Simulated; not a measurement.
# Ti: element swaps in one structure, part 3 of 3

Aim: put other elements on the sites of Ti (Ti → Hf; Ti → Ge), relax each crystal within the symmetry of the start, and see how size, gap and stability follow.

DFT PBEsol, scalar-relativistic, plane waves, PAW.

## 9. Relaxing cell and atoms (Ge)

Input file input.yaml:

```yaml
crystal:
  lattice:
    - [4.7530904739, 0.0, 0.0]
    - [-2.3765452369, 4.1162970969, 0.0]
    - [0.0, 0.0, 2.8124009862]
  atoms:
    - { symbol: Ge, position: [0.0, 0.0, 0.0] }
    - { symbol: Ge, position: [0.3333333333, 0.6666666667, 0.5] }
    - { symbol: Ge, position: [0.6666666667, 0.3333333333, 0.5] }
basis:
  ecutwfc: 420
kpoints:
  mp_grid: { grid: [12, 12, 14] }
hamiltonian:
  xc: pbesol
scf:
  occupations: { method: gaussian, width: 0.1 }
output:
  forces: true
  stress: true
  eigenvalues: true
  write_density: true
  write_potential: true
  elf: true
  volumetric_format: npy
relax:
  adjacent_minimum: "off"
  f_tol: 0.01
  max_steps: 60
  cell: { stress_tol: 0.1 }
```

Started as:

```sh
$ dft run input.yaml --threads 1 --pin off --max-ram 2560MiB --backend cpu --events-out ev --progress --plain --runs-dir out
```

The log of the run:

```text
Warning: RAYON_NUM_THREADS=1 ignored (pool sized by the plan → 1); use --threads N
Engine: dft, x86_64-unknown-linux-gnu
Pseudopotentials: kind: paw
Pseudopotential: Ge, paw, valence charge 14, recommended cutoff 420 eV (normal), Ge.paw
Functional definition: PBEsol
  exchange = pbesol_x
  correlation = pbesol_c
Crystal: 3 atoms, lattice volume = 55.025 Å³
Basis set: ecut = 420 eV, 1095 PW (Γ), exchange–correlation on 64×64×40 points (8 copies of the dense FFT grid, shifted against one another)
Bands: 26, of which v1, the nominal top of the filled ones, is band 21 counted from 1 (20 counted from 0)
Symmetry: 24 space group operations
Space group: P6/mmm (ITA 191), of the structure as read, at distance tolerance 3.8e-5 Å
k-points: 152 of 2016
Non-local potential: Ge, projectors of the file, l = 0: 2, l = 1: 2, l = 2: 3, l = 3: 1
PAW form: soft (Blöchl's): semilocal exchange-correlation on the pseudo side does not see the compensation charge
PAW frozen core: Ge, regenerated for the run's functional, and the local potential with it (the file was generated under x = pbe(κ = 0.804, μ = 0.2195149727645171), c = pbe(β = 0.06672455060314922))
PAW one-centre angular grid: Ge, 590 points (default); XC on 64 Gauss nodes
Initial density: superposition of atomic densities (neutral atoms: chi_scale 0, normalization atom), corrected by the library's trained network
Initial wavefunctions: pseudopotential atomic-orbital guess
Functional: x = pbesol(κ = 0.804, μ = 0.12345679012345678), c = pbesol(β = 0.046)
SCF iter   1: F=—  HF=-12759.687462 eV  |F-HF|=—  |Δ(HF+E_count)|=         —  Δρ=1.89e-3  dr2=2.26e-3  ethr=1.77e-3  ⟨swp⟩=5.4  Hψ=14679  notcnv=0
preconditioner: auto → none  [metal: Δε(μ)=0.016 eV  Ē_g=22.634 eV  σ=0.100 eV  W_gap=0.09  n_scr=8 (ndim 8)  ℏωp=32.4 eV  f_vac=0.000  D(μ)=1.84/eV (n_scr^D=8)  sad-step TF]
SCF iter   2: F=—  HF=-12759.685660 eV  |F-HF|=—  |Δ(HF+E_count)|=   1.80e-3  Δρ=9.60e-4  dr2=9.34e-4  ethr=5.39e-6  ⟨swp⟩=2.0  Hψ=8132  notcnv=0
SCF iter   3: F=—  HF=-12759.685460 eV  |F-HF|=—  |Δ(HF+E_count)|=   1.99e-4  Δρ=3.32e-4  dr2=5.87e-5  ethr=2.22e-6  ⟨swp⟩=1.9  Hψ=4402  notcnv=0
SCF iter   4: F=—  HF=-12759.685468 eV  |F-HF|=—  |Δ(HF+E_count)|=   7.26e-6  Δρ=7.29e-5  dr2=1.22e-6  ethr=1.40e-7  ⟨swp⟩=2.1  Hψ=4670  notcnv=0
iter 5 did not close the SCF: its close was put off for the readings that it lacked (scf_convergence_deferred on its scf_iter line)
SCF iter   5: F=-12759.685469 eV  HF=-12759.685469 eV  |F-HF|=1.03e-8  |Δ(HF+E_count)|=   1.18e-6  Δρ=1.21e-5  dr2=3.04e-8  ethr=2.91e-9  ⟨swp⟩=2.0  Hψ=7063  notcnv=0
SCF iter   6: F=-12759.685469 eV  HF=-12759.685469 eV  |F-HF|=1.02e-8  |Δ(HF+E_count)|=   2.24e-8  Δρ=3.68e-6  dr2=4.65e-9  ethr=7.24e-11  ⟨swp⟩=6.1  Hψ=22669  notcnv=0
SCF 1 converged in 6 iterations: F = -12759.685469 eV  dr2 = 4.65e-9
relax step   1: F+E_penalty+E_count = -12759.68546887 eV  Δ(F+E_penalty+E_count) = +0.000e0 eV  max|allowed force component| = 4.934e-17 eV/Å  Δτ_max = 0.0000 Å  P = -0.115 GPa  Ω = 55.025 Å³  (6 SCF iters, dr2 threshold 1.00e-7 eV, accepted)
Crystal: 3 atoms, lattice volume = 54.879 Å³
Initial density: handed on by an earlier stage of this run
Initial wavefunctions: those handed on with the density
iter 1 solved again at ethr=6.16e-7 eV; its pass at ethr=3.10e-3 eV (dr2=2.59e-4 eV) is discarded
SCF iter   1: F=—  HF=-12759.689049 eV  |F-HF|=—  |Δ(HF+E_count)|=         —  Δρ=4.84e-4  dr2=1.52e-4  ethr=6.16e-7  ⟨swp⟩=2.0  Hψ=19201  notcnv=0
preconditioner: auto → none  [metal: Δε(μ)=0.004 eV  Ē_g=22.683 eV  σ=0.100 eV  W_gap=0.02  n_scr=8 (ndim 8)  ℏωp=32.5 eV  f_vac=0.000  D(μ)=1.39/eV (n_scr^D=6)]
SCF iter   2: F=—  HF=-12759.689013 eV  |F-HF|=—  |Δ(HF+E_count)|=   3.60e-5  Δρ=1.79e-4  dr2=1.89e-5  ethr=3.61e-7  ⟨swp⟩=1.6  Hψ=4086  notcnv=0
iter 3 did not close the SCF: its close was put off for the readings that it lacked (scf_convergence_deferred on its scf_iter line)
SCF iter   3: F=-12759.689008 eV  HF=-12759.689008 eV  |F-HF|=4.42e-10  |Δ(HF+E_count)|=   5.72e-6  Δρ=1.69e-5  dr2=8.83e-8  ethr=4.51e-8  ⟨swp⟩=2.0  Hψ=4479  notcnv=0
iter 4 did not close the SCF: its close was put off for the readings that it lacked (scf_convergence_deferred on its scf_iter line)
SCF iter   4: F=-12759.689008 eV  HF=-12759.689008 eV  |F-HF|=1.03e-8  |Δ(HF+E_count)|=   1.30e-8  Δρ=5.21e-6  dr2=6.74e-9  ethr=2.10e-10  ⟨swp⟩=2.0  Hψ=6408  notcnv=0
iter 5 did not close the SCF: its close was put off for the readings that it lacked (scf_convergence_deferred on its scf_iter line)
SCF iter   5: F=-12759.689008 eV  HF=-12759.689008 eV  |F-HF|=5.64e-11  |Δ(HF+E_count)|=   3.39e-9  Δρ=9.95e-7  dr2=2.62e-10  ethr=1.61e-11  ⟨swp⟩=2.0  Hψ=6388  notcnv=0
SCF iter   6: F=-12759.689008 eV  HF=-12759.689008 eV  |F-HF|=3.64e-12  |Δ(HF+E_count)|=  4.00e-11  Δρ=1.51e-7  dr2=5.51e-12  ethr=1.00e-12  ⟨swp⟩=3.8  Hψ=17752  notcnv=0
SCF 2 converged in 6 iterations: F = -12759.689008 eV  dr2 = 5.51e-12
relax step   2: F+E_penalty+E_count = -12759.68900753 eV  Δ(F+E_penalty+E_count) = -3.539e-3 eV  max|allowed force component| = 4.009e-17 eV/Å  Δτ_max = 0.0000 Å  P = +0.052 GPa  Ω = 54.879 Å³  energy of the carried Pulay correction = +2.403e-5 eV  (6 SCF iters, dr2 threshold 3.00e-7 eV, accepted)
Crystal: 3 atoms, lattice volume = 55.490 Å³
iter 1 solved again at ethr=2.53e-6 eV; its pass at ethr=3.10e-3 eV (dr2=1.06e-3 eV) is discarded
SCF iter   1: F=—  HF=-12759.682525 eV  |F-HF|=—  |Δ(HF+E_count)|=         —  Δρ=1.33e-3  dr2=1.12e-3  ethr=2.53e-6  ⟨swp⟩=1.1  Hψ=20300  notcnv=0
preconditioner: auto → none  [metal: Δε(μ)=0.006 eV  Ē_g=22.632 eV  σ=0.100 eV  W_gap=0.03  n_scr=8 (ndim 8)  ℏωp=32.3 eV  f_vac=0.000  D(μ)=1.29/eV (n_scr^D=6)]
SCF iter   2: F=—  HF=-12759.682191 eV  |F-HF|=—  |Δ(HF+E_count)|=   3.33e-4  Δρ=5.07e-4  dr2=1.47e-4  ethr=2.53e-6  ⟨swp⟩=1.5  Hψ=4091  notcnv=0
SCF iter   3: F=—  HF=-12759.682166 eV  |F-HF|=—  |Δ(HF+E_count)|=   2.49e-5  Δρ=4.23e-5  dr2=5.82e-7  ethr=3.50e-7  ⟨swp⟩=2.0  Hψ=4751  notcnv=0
iter 4 did not close the SCF: its close was put off for the readings that it lacked (scf_convergence_deferred on its scf_iter line)
SCF iter   4: F=-12759.682166 eV  HF=-12759.682166 eV  |F-HF|=2.42e-8  |Δ(HF+E_count)|=   6.13e-9  Δρ=2.21e-5  dr2=1.07e-7  ethr=1.39e-9  ⟨swp⟩=2.0  Hψ=7166  notcnv=0
iter 5 did not close the SCF: its close was put off for the readings that it lacked (scf_convergence_deferred on its scf_iter line)
SCF iter   5: F=-12759.682166 eV  HF=-12759.682166 eV  |F-HF|=1.63e-9  |Δ(HF+E_count)|=   1.38e-8  Δρ=4.63e-6  dr2=5.99e-9  ethr=2.54e-10  ⟨swp⟩=2.0  Hψ=6244  notcnv=0
SCF iter   6: F=-12759.682166 eV  HF=-12759.682166 eV  |F-HF|=3.64e-11  |Δ(HF+E_count)|=   2.27e-9  Δρ=6.15e-7  dr2=8.35e-11  ethr=1.43e-11  ⟨swp⟩=4.8  Hψ=19065  notcnv=0
SCF 3 converged in 6 iterations: F = -12759.682166 eV  dr2 = 8.35e-11
relax step   3: F+E_penalty+E_count = -12759.68216631 eV  Δ(F+E_penalty+E_count) = +6.841e-3 eV  max|allowed force component| = 7.093e-17 eV/Å  Δτ_max = 0.0000 Å  P = -0.563 GPa  Ω = 55.490 Å³  energy of the carried Pulay correction = -1.023e-4 eV  (6 SCF iters, dr2 threshold 3.00e-7 eV, rejected (line search))
Crystal: 3 atoms, lattice volume = 54.896 Å³
iter 1 solved again at ethr=1.99e-6 eV; its pass at ethr=3.10e-3 eV (dr2=8.35e-4 eV) is discarded
SCF iter   1: F=—  HF=-12759.690060 eV  |F-HF|=—  |Δ(HF+E_count)|=         —  Δρ=9.88e-4  dr2=5.97e-4  ethr=1.99e-6  ⟨swp⟩=1.9  Hψ=19819  notcnv=0
preconditioner: auto → none  [metal: Δε(μ)=0.034 eV  Ē_g=22.676 eV  σ=0.100 eV  W_gap=0.19  n_scr=8 (ndim 8)  ℏωp=32.5 eV  f_vac=0.000  D(μ)=1.20/eV (n_scr^D=6)]
SCF iter   2: F=—  HF=-12759.689884 eV  |F-HF|=—  |Δ(HF+E_count)|=   1.76e-4  Δρ=3.78e-4  dr2=7.67e-5  ethr=1.42e-6  ⟨swp⟩=1.5  Hψ=4091  notcnv=0
SCF iter   3: F=—  HF=-12759.689874 eV  |F-HF|=—  |Δ(HF+E_count)|=   9.60e-6  Δρ=3.43e-5  dr2=4.21e-7  ethr=1.83e-7  ⟨swp⟩=2.0  Hψ=4597  notcnv=0
SCF iter   4: F=—  HF=-12759.689874 eV  |F-HF|=—  |Δ(HF+E_count)|=   4.59e-7  Δρ=1.87e-5  dr2=7.01e-8  ethr=1.00e-9  ⟨swp⟩=2.0  Hψ=7166  notcnv=0
SCF iter   5: F=—  HF=-12759.689874 eV  |F-HF|=—  |Δ(HF+E_count)|=   2.15e-8  Δρ=3.07e-6  dr2=2.52e-9  ethr=1.67e-10  ⟨swp⟩=2.0  Hψ=6159  notcnv=0
SCF iter   6: F=-12759.689874 eV  HF=-12759.689874 eV  |F-HF|=3.64e-12  |Δ(HF+E_count)|=   1.03e-9  Δρ=3.20e-7  dr2=3.03e-11  ethr=1.00e-12  ⟨swp⟩=6.0  Hψ=16435  notcnv=0
SCF 4 converged in 6 iterations: F = -12759.689874 eV  dr2 = 3.03e-11
relax step   4: F+E_penalty+E_count = -12759.68987382 eV  Δ(F+E_penalty+E_count) = -8.663e-4 eV  max|allowed force component| = 2.467e-17 eV/Å  Δτ_max = 0.0000 Å  P = +0.055 GPa  Ω = 54.896 Å³  energy of the carried Pulay correction = +1.829e-5 eV  (6 SCF iters, accepted)
Initial wavefunctions: pseudopotential atomic-orbital guess (no wavefunctions were taken with the density)
iter 1 solved again at ethr=1.29e-8 eV; its pass at ethr=3.10e-3 eV (dr2=5.43e-6 eV) is discarded
SCF iter   1: F=—  HF=-12759.689703 eV  |F-HF|=—  |Δ(HF+E_count)|=         —  Δρ=4.99e-4  dr2=2.84e-6  ethr=1.29e-8  ⟨swp⟩=3.0  Hψ=24223  notcnv=0
preconditioner: auto → none  [metal: Δε(μ)=0.014 eV  Ē_g=22.680 eV  σ=0.100 eV  W_gap=0.08  n_scr=8 (ndim 8)  ℏωp=32.5 eV  f_vac=0.000  D(μ)=1.20/eV (n_scr^D=6)]
SCF iter   2: F=—  HF=-12759.689842 eV  |F-HF|=—  |Δ(HF+E_count)|=   1.39e-4  Δρ=2.50e-4  dr2=7.10e-7  ethr=6.75e-9  ⟨swp⟩=1.0  Hψ=3954  notcnv=0
SCF iter   3: F=—  HF=-12759.689861 eV  |F-HF|=—  |Δ(HF+E_count)|=   1.96e-5  Δρ=2.09e-6  dr2=1.72e-9  ethr=1.69e-9  ⟨swp⟩=1.0  Hψ=3952  notcnv=0
iter 4 did not close the SCF: its close was put off for the readings that it lacked (scf_convergence_deferred on its scf_iter line)
SCF iter   4: F=-12759.689861 eV  HF=-12759.689861 eV  |F-HF|=1.46e-11  |Δ(HF+E_count)|=   1.96e-9  Δρ=2.38e-7  dr2=2.78e-11  ethr=4.09e-12  ⟨swp⟩=2.0  Hψ=7167  notcnv=0
iter 5 did not close the SCF: its close was put off for the readings that it lacked (scf_convergence_deferred on its scf_iter line)
SCF iter   5: F=-12759.689861 eV  HF=-12759.689861 eV  |F-HF|=1.82e-12  |Δ(HF+E_count)|=  9.09e-12  Δρ=9.19e-8  dr2=3.57e-12  ethr=1.00e-12  ⟨swp⟩=1.0  Hψ=3952  notcnv=0
iter 6 did not close the SCF: its close was put off for the readings that it lacked (scf_convergence_deferred on its scf_iter line)
SCF iter   6: F=-12759.689861 eV  HF=-12759.689861 eV  |F-HF|=1.82e-12  |Δ(HF+E_count)|=  1.82e-12  Δρ=1.18e-8  dr2=2.07e-14  ethr=1.00e-12  ⟨swp⟩=1.0  Hψ=3952  notcnv=0
iter 7 did not close the SCF: its close was put off for the readings that it lacked (scf_convergence_deferred on its scf_iter line)
SCF iter   7: F=-12759.689861 eV  HF=-12759.689861 eV  |F-HF|=0.00e0  |Δ(HF+E_count)|=  1.82e-12  Δρ=2.88e-9  dr2=1.43e-15  ethr=1.00e-12  ⟨swp⟩=1.0  Hψ=3952  notcnv=0
SCF iter   8: F=-12759.689861 eV  HF=-12759.689861 eV  |F-HF|=1.82e-12  |Δ(HF+E_count)|=  1.82e-12  Δρ=9.53e-10  dr2=1.45e-16  ethr=1.00e-12  ⟨swp⟩=2.0  Hψ=11223  notcnv=0
SCF 5 converged in 8 iterations: F = -12759.689861 eV  dr2 = 1.45e-16
relax step   5: F+E_penalty+E_count = -12759.68986135 eV  Δ(F+E_penalty+E_count) = +1.248e-5 eV  max|allowed force component| = 4.318e-17 eV/Å  Δτ_max = 0.0000 Å  P = +0.056 GPa  Ω = 54.896 Å³  stress off target by 8.82e-2 GPa  SCF on the basis re-selected at this cell (its energy is not comparable with the rows above)  (8 SCF iters)
basis re-selected at this cell: Δ(F+E_penalty+E_count) = +1.248e-5 eV, ΔP = +0.001 GPa vs the last step (what re-selecting the basis moved, of the pressure what is left beyond the Pulay correction that the steps carried, after the strain that the cell walked since its last selection, with what the two solves' SCF thresholds leave and, on support functions, any second-order correction that the steps lacked; it is no measure of the basis error at this ecutwfc). This SCF's stress stands 8.82e-2 GPa from its target on what of the cell is left free (relax.cell.stress_tol is 1.00e-1 GPa) and its largest allowed force component is 4.32e-17 eV/Å (relax.f_tol is 1.00e-2 eV/Å): within both
SCF converged after 8 iterations
Free energy (F): -12759.689861 eV
Harris-Foulkes:  -12759.689861 eV  (|F-HF|=1.82e-12)
Internal energy: -12759.683870 eV  (E = F + TS)
E sigma→0 (E₀):  -12759.686866 eV
Entropy (-TS):   -0.005991 eV (-1.997 meV/atom)
Fermi energy:    11.453286 eV
--- Per-component energies (eV) ---
  E_band       = -326.300647
  E_kinetic    = 332.391937
  E_local      = -6325.955701  (includes V_loc(G=0)·N_el)
  E_nonlocal   = 1250.802640
  E_hartree    = 2766.097797
  E_xc         = -225.920941
  E_vxc        = -195.135896  (∫ρ·V_xc dr)
  E_paw        = -5926.965656  (= ΣΔE_a)
  E_vpaw       = -920.600194  (= ΣTr[D̂ρ^β])
  E_aug_tail   = 0.000972  (compensation charges beyond the density's cutoff)
  E_ewald      = -4632.888727
  E_core_change = 2.753809  (= ΣΔE_core)
  E_smearing   = -0.005991  (= −TS)
  E_closure    = 0.000000  (closes the sum)
  Σ components = -12759.689861   (vs F -12759.689861, Δ=0.00e0)
--- Forces (eV/Å), atoms counted from 1 ---
  atom   1  Ge     0.00000000     0.00000000     0.00000000
  atom   2  Ge     0.00000000    -0.00000000     0.00000000
  atom   3  Ge    -0.00000000     0.00000000     0.00000000
  max |Σ_I F_I| component: 9.25e-18 eV/Å
--- Stress (GPa, compression-positive) ---
        0.039340      -0.000000       0.000000
       -0.000000       0.039340       0.000000
        0.000000       0.000000       0.088243
  P = ⅓ Tr σ = 0.0556 GPa (0.556 kbar)
--- Band table (eV; the first three rows and the last of 152) ---
  k-point 0: bands = ["-13.4617", "-13.4094", "-13.4094", "-13.3672", "-13.3672", "-13.2956", "-13.2255", "-13.2255", "-13.2188", "-13.1772", "-13.1772", "-13.1694", "-13.1694", "-13.1317", "-13.1317", "-2.0274", "5.0384", "5.3747", "8.1060", "8.1060", "8.2589", "8.2589", "15.4547", "19.3288", "20.8511", "20.8511"]
  k-point 1: bands = ["-13.4547", "-13.4097", "-13.4097", "-13.3704", "-13.3704", "-13.2893", "-13.2253", "-13.2253", "-13.2116", "-13.1793", "-13.1793", "-13.1685", "-13.1685", "-13.1339", "-13.1339", "-1.9340", "5.1107", "5.4630", "8.1918", "8.1918", "8.3559", "8.3559", "14.2410", "20.2333", "20.3779", "20.6916"]
  k-point 2: bands = ["-13.4351", "-13.4105", "-13.4105", "-13.3790", "-13.3790", "-13.2715", "-13.2247", "-13.2247", "-13.1917", "-13.1852", "-13.1852", "-13.1662", "-13.1662", "-13.1398", "-13.1398", "-1.6541", "5.3169", "5.7281", "8.4456", "8.4456", "8.6459", "8.6459", "12.2319", "18.4976", "18.6432", "20.0672"]
  k-point 151: bands = ["-13.4196", "-13.4196", "-13.4040", "-13.4040", "-13.3307", "-13.2741", "-13.2327", "-13.2141", "-13.2141", "-13.2051", "-13.2051", "-13.1708", "-13.1056", "-13.0935", "-13.0935", "4.4103", "4.4103", "4.9096", "6.2084", "7.1686", "7.1686", "13.0924", "14.5738", "14.5738", "14.6784", "14.6784"]
--- Relaxed structure (4 steps of the walk, 3 accepted, 1 SCFs on fresh bases) ---
  F+E_penalty+E_count = -12759.68986135 eV   max|allowed force component| = 4.318e-17 eV/Å   (the final SCF, on the basis selected at the relaxed cell)
  cell:  # Å, volume = 54.8960 Å³
    - [4.719757181370749, -2.8665151975788164e-11, 0.0]
    - [-2.35987859066055, 4.087429618775439, 0.0]
    - [0.0, 0.0, 2.845579310526863]
  atoms:
    - { symbol: Ge, position: [-1.350651016754719e-35, -9.472118064540507e-47, 0.0] }
    - { symbol: Ge, position: [0.33333333333333337, 0.6666666666666667, 0.5] }
    - { symbol: Ge, position: [0.6666666666666667, 0.33333333333333337, 0.5] }
```

Run time: 80 s. Hardware: 1 thread of Intel Xeon Platinum 8259CL at 2.50GHz (Skylake/Cascade Lake), shared host; peak memory 0.53 GiB.

The steps of the relaxation:

| step | energy from step 1 (eV/cell) | largest force component (eV/Å) | pressure (GPa) | volume (Å³) |
| --- | --- | --- | --- | --- |
| 1 | 0.0000 | 0.0000 | -0.12 | 55.02 |
| 2 | -0.0035 | 0.0000 | 0.05 | 54.88 |
| 3 | 0.0033 | 0.0000 | -0.56 | 55.49 |
| 4 | -0.0044 | 0.0000 | 0.05 | 54.90 |
| 5 | -0.0044 | 0.0000 | 0.06 | 54.90 |

Step 1 is the start. Step 5 repeats the geometry before it on a plane-wave basis chosen anew for that cell, so its energy need not be comparable with the rows above. Step 3 was tried and not accepted.

|  | before | after | change |
| --- | --- | --- | --- |
| a (Å) | 4.753 | 4.720 | -0.7 % |
| b (Å) | 4.753 | 4.720 | -0.7 % |
| c (Å) | 2.812 | 2.846 | +1.2 % |
| volume (Å³/atom) | 18.34 | 18.30 | -0.2 % |
| shortest distance (Å) | 2.744 | 2.725 | -0.7 % |
| space group (0.01 Å) | P6/mmm | P6/mmm | same |

Forces and stress were held to the start's 24 operations: a distortion of lower symmetry was not tested.

Density in a lattice plane of the grid's cell (edges 4.72 and 4.72 Å, at 0.500 of the third edge), which holds Ge.

Ten even steps from ' ' (0.13 e/Å³) to '@' (43.51 e/Å³):
```
                                                
                                                
                                                
                                                
                ::--::                          
            ..==%%##::                          
            ::##@@++..                          
            ::====..                            
            ....                                
                                                
                                  ....          
                              ..====::          
                            ..++@@##::          
                            ::##%%==..          
                            ::--::              
                                                
                                                
                                                
                                                
                                                
```
Columns run along the first of these edges and rows up along the second, over one cell in 24 and 20 even steps from the bottom left corner. Atoms in the plane (fractional): Ge at (0.33, 0.67), Ge at (0.67, 0.33).

ELF in the same plane.

Ten even steps from '0' (0.02) to '9' (0.53):
```
776544457899998754345677
655444678888888754445666
544456777767777754445555
444577764334677754344444
345777620002677754334443
457776200003677754444444
678773000015788766666666
898762000147888877777778
998764223578999877777789
998776667789998776667789
998777777899987532246789
887777777888874100026789
666666666788751000037787
444444445777630000267775
334443345777620002677754
444444345777643346777544
555554445777776777765444
666654445788888887644455
777654345789999875444567
777544345789998754344577
```
Columns run along the first of these edges and rows up along the second, over one cell in 24 and 20 even steps from the bottom left corner. Atoms in the plane (fractional): Ge at (0.33, 0.67), Ge at (0.67, 0.33).

Both are smooth fields of the valence electrons: close to the nuclei they are not physical.

The highest ELF values outside the cores: 0.53 on the Ge–Ge line, 1.4 Å from Ge.

## 10. Side by side

Lengths are those of the vectors of the cell that was run:

| swap | formula | volume (Å³/atom) | a (Å) | b (Å) | c (Å) | gap (eV) | space group |
| --- | --- | --- | --- | --- | --- | --- | --- |
| none | Ti | 16.47 | 4.515 | 4.515 | 2.799 | metal | P6/mmm (191) |
| Ti → Hf | Hf | 21.38 | 4.919 | 4.919 | 3.061 | metal | P6/mmm (191) |
| Ti → Ge | Ge | 18.30 | 4.720 | 4.720 | 2.846 | metal | P6/mmm (191) |

Lengths are those of the computed cell.

## 11. What came out

What follows sums up all 3 parts.

| quantity | value |
| --- | --- |
| Ti → Hf (Hf) | 21.38 Å³/atom, gap none (metal) |
| Ti → Ge (Ge) | 18.30 Å³/atom, gap none (metal) |

What this shows: The volume per atom runs from +11.1 % (Ge) to +29.8 % (Hf) against the relaxed parent. All of them are metals at this level. The runs treat Hf without spin-orbit coupling.
